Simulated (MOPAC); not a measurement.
**PM6 run of C5H6O2 (furfuryl alcohol)**

Wanted: a geometry optimisation of C5H6O2 (furfuryl alcohol). 

The calculation is run with MOPAC 23.2.5.

4 further runs of the same task are left out: 4 set aside as unsound or not needed.

**Experimental background.**

From CRC Handbook of Chemistry and Physics, for the gas at 298.15 K: heat of formation -50.6 kcal/mol.

The runs below are set against these values where they give the same quantity.

**1. The molecule**

The species is C5H6O2 (13 atoms), meant as a singlet with charge 0. As SMILES, `OCc1ccco1`. All atoms were displaced at random from a relaxed shape. The run starts from this shape.

Bond lengths: O1–C2 1.417 Å, C2–C3 1.477 Å, C3–C4 1.368 Å, C4–C5 1.432 Å, C5–C6 1.325 Å, C3–O7 1.351 Å, C6–O7 1.355 Å, O1–H8 0.962 Å, C2–H9 1.094 Å, C2–H10 1.095 Å, C4–H11 1.056 Å, C5–H12 1.083 Å, C6–H13 1.092 Å. Some angles: O1–C2–C3 113.9°, C2–C3–C4 132.6°, C2–C3–O7 117.4°, C4–C3–O7 109.9°, C3–C4–C5 104.9°, C4–C5–C6 107.3°, C5–C6–O7 110.4°, C3–O7–C6 107.4°, O1–C2–H9 111.3°, O1–C2–H10 105.3°.

**2. A structure relaxation at PM6**

Input file run.mop:

```
PM6 BONDS DISP CYCLES=300 PRECISE GNORM=0.05 EF AUX(PRECISION=9) THREADS=1

OCc1ccco1
O     -2.113933 +1     1.448861 +1     0.052508 +1
C     -1.005845 +1     1.183491 +1    -0.789120 +1
C     -0.031859 +1     0.233267 +1    -0.214468 +1
C      0.289576 +1    -1.060749 +1    -0.518851 +1
C      1.262748 +1    -1.439932 +1     0.461098 +1
C      1.485794 +1    -0.380816 +1     1.225619 +1
O      0.702457 +1     0.654728 +1     0.838529 +1
H     -2.511903 +1     0.617048 +1     0.325886 +1
H     -1.326764 +1     0.784352 +1    -1.756207 +1
H     -0.538108 +1     2.157130 +1    -0.966588 +1
H     -0.148976 +1    -1.651796 +1    -1.275879 +1
H      1.762838 +1    -2.398495 +1     0.529278 +1
H      2.161034 +1    -0.212010 +1     2.066640 +1
```

The run is started by

```
mopac run.mop
```

run.out:

```text
MOPAC v23.2.5
PM6 CALCULATION RESULTS
[...]
 *  GNORM      - EXIT WHEN GRADIENT NORM DROPS BELOW 0.050
[...]
           Empirical Formula: C5 H6 O2  =    13 atoms
      MOLECULAR POINT GROUP   :   C1
[...]
 CYCLE:     1 TIME:   0.008 TIME LEFT:  2.00D  GRAD.:   161.756 HEAT: -47.57418
[...]
 CYCLE:    68 TIME:   0.000 TIME LEFT:  2.00D  GRAD.:     0.026 HEAT: -54.68614
[...]
     SCF FIELD WAS ACHIEVED
[...]
                              SUM =        -54.68614 KCAL/MOL = FINAL HEAT OF FORMATION
          TOTAL ENERGY            =      -1275.88954 EV
          ELECTRONIC ENERGY       =      -4892.51730 EV
          CORE-CORE REPULSION     =       3616.62776 EV
          COSMO AREA              =        130.92 SQUARE ANGSTROMS
          COSMO VOLUME            =        119.30 CUBIC ANGSTROMS
          GRADIENT NORM           =          0.02576          =       0.00714 PER ATOM
          IONIZATION POTENTIAL    =          9.602084 EV
          HOMO LUMO ENERGIES (EV) =         -9.602  0.185
          NO. OF FILLED LEVELS    =         19
          MOLECULAR WEIGHT        =         98.1012         POINT GROUP:  C1
[...]
                             CARTESIAN COORDINATES
   1    O       -2.272920268     1.200847730    -0.155472038
   2    C       -0.948884144     1.320766389    -0.690907001
   3    C       -0.037138853     0.277110735    -0.159395979
   4    C        0.107279377    -1.075229287    -0.343684556
   5    C        1.198042656    -1.495955099     0.500792468
   6    C        1.655441450    -0.375990324     1.144368985
   7    O        0.913184246     0.745351859     0.763741023
   8    H       -2.590157719     0.275489210    -0.220994843
   9    H       -1.008754181     1.279257286    -1.797870265
  10    H       -0.645615578     2.342554104    -0.371192212
  11    H       -0.458399487    -1.719847788    -0.987079601
  12    H        1.560264756    -2.502217171     0.586450971
  13    H        2.423266871    -0.150445870     1.850037767
[...]
              NET ATOMIC CHARGES AND DIPOLE CONTRIBUTIONS
  ATOM NO.   TYPE          CHARGE      No. of ELECS.   s-Pop       p-Pop
    1          O          -0.523665        6.5237     1.82292     4.70075
    2          C          -0.009682        4.0097     1.09105     2.91863
    3          C           0.077772        3.9222     1.11786     2.80437
    4          C          -0.239277        4.2393     1.10794     3.13134
    5          C          -0.229670        4.2297     1.10722     3.12245
    6          C           0.015339        3.9847     1.12694     2.85772
    7          O          -0.228504        6.2285     1.85375     4.37475
    8          H           0.309676        0.6903     0.69032
    9          H           0.138738        0.8613     0.86126
   10          H           0.173206        0.8268     0.82679
   11          H           0.171119        0.8289     0.82888
   12          H           0.172254        0.8277     0.82775
[...]
 DIPOLE           X         Y         Z       TOTAL
 POINT-CHG.     1.284    -1.336    -1.175     2.194
 HYBRID        -0.176    -0.089     0.228     0.301
 SUM            1.108    -1.425    -0.947     2.039
[...]
 * JOB ENDED NORMALLY *
[...]
```

Run time: 0.33 s. Hardware: 1 thread of Arm Neoverse N1, shared host.

Steps, from the record of the run:

| step | energy from the first frame kept (eV) | largest force (eV/Å) |
| --- | --- | --- |
| 0 | 0.0000 | 4.2589 |
| 3 | -0.2555 | 0.4703 |
| 6 | -0.2716 | 0.5600 |
| 9 | -0.2818 | 0.1243 |
| 12 | -0.2844 | 0.0918 |
| 15 | -0.2860 | 0.0999 |
| 18 | -0.2871 | 0.0427 |
| 21 | -0.2879 | 0.0389 |
| 24 | -0.2888 | 0.0430 |
| 27 | -0.2915 | 0.0856 |
| 30 | -0.2973 | 0.1396 |
| 33 | -0.3008 | 0.0631 |
| 36 | -0.3037 | 0.0477 |
| 39 | -0.3053 | 0.0547 |
| 42 | -0.3066 | 0.0291 |
| 45 | -0.3073 | 0.0444 |
| 48 | -0.3079 | 0.0206 |
| 51 | -0.3081 | 0.0152 |
| 54 | -0.3082 | 0.0131 |
| 57 | -0.3084 | 0.0077 |
| 60 | -0.3084 | 0.0036 |
| 63 | -0.3084 | 0.0020 |
| 66 | -0.3084 | 0.0025 |
| 67 | -0.3084 | 0.0007 |

After the run. Bond lengths: O1–C2 1.433 Å, C2–C3 1.484 Å, C3–C4 1.372 Å, C4–C5 1.442 Å, C5–C6 1.370 Å, C3–O7 1.405 Å, C6–O7 1.398 Å, O1–H8 0.980 Å, C2–H9 1.109 Å, C2–H10 1.113 Å, C4–H11 1.072 Å, C5–H12 1.073 Å, C6–H13 1.067 Å. Some angles: O1–C2–C3 112.0°, C2–C3–C4 135.2°, C2–C3–O7 114.6°, C4–C3–O7 110.2°, C3–C4–C5 106.8°, C4–C5–C6 106.8°, C5–C6–O7 110.5°, C3–O7–C6 105.7°, O1–C2–H9 108.7°, O1–C2–H10 102.8°.

**3. Outcome**

Level: PM6.

| quantity | value |
| --- | --- |
| total energy at the end | -46.88808 Eh |
| dipole moment | 2.04 D |
| HOMO energy | -9.60 eV |
| LUMO energy | 0.18 eV |
| HOMO–LUMO gap | 9.79 eV |
| heat of formation | -54.7 kcal/mol |

**Reading.** At the final geometry: Bond lengths: O1–C2 1.433 Å, C2–C3 1.484 Å, C3–C4 1.372 Å, C4–C5 1.442 Å, C5–C6 1.370 Å, C3–O7 1.405 Å, C6–O7 1.398 Å, O1–H8 0.980 Å, C2–H9 1.109 Å, C2–H10 1.113 Å, C4–H11 1.072 Å, C5–H12 1.073 Å, C6–H13 1.067 Å. Some angles: O1–C2–C3 112.0°, C2–C3–C4 135.2°, C2–C3–O7 114.6°, C4–C3–O7 110.2°, C3–C4–C5 106.8°, C4–C5–C6 106.8°, C5–C6–O7 110.5°, C3–O7–C6 105.7°, O1–C2–H9 108.7°, O1–C2–H10 102.8°. The optimisation took 67 steps and changed the energy by -0.308 eV. The measured heat of formation at 298 K is -50.6 kcal/mol (CRC Handbook of Chemistry and Physics); the method is off by -4.1 kcal/mol.
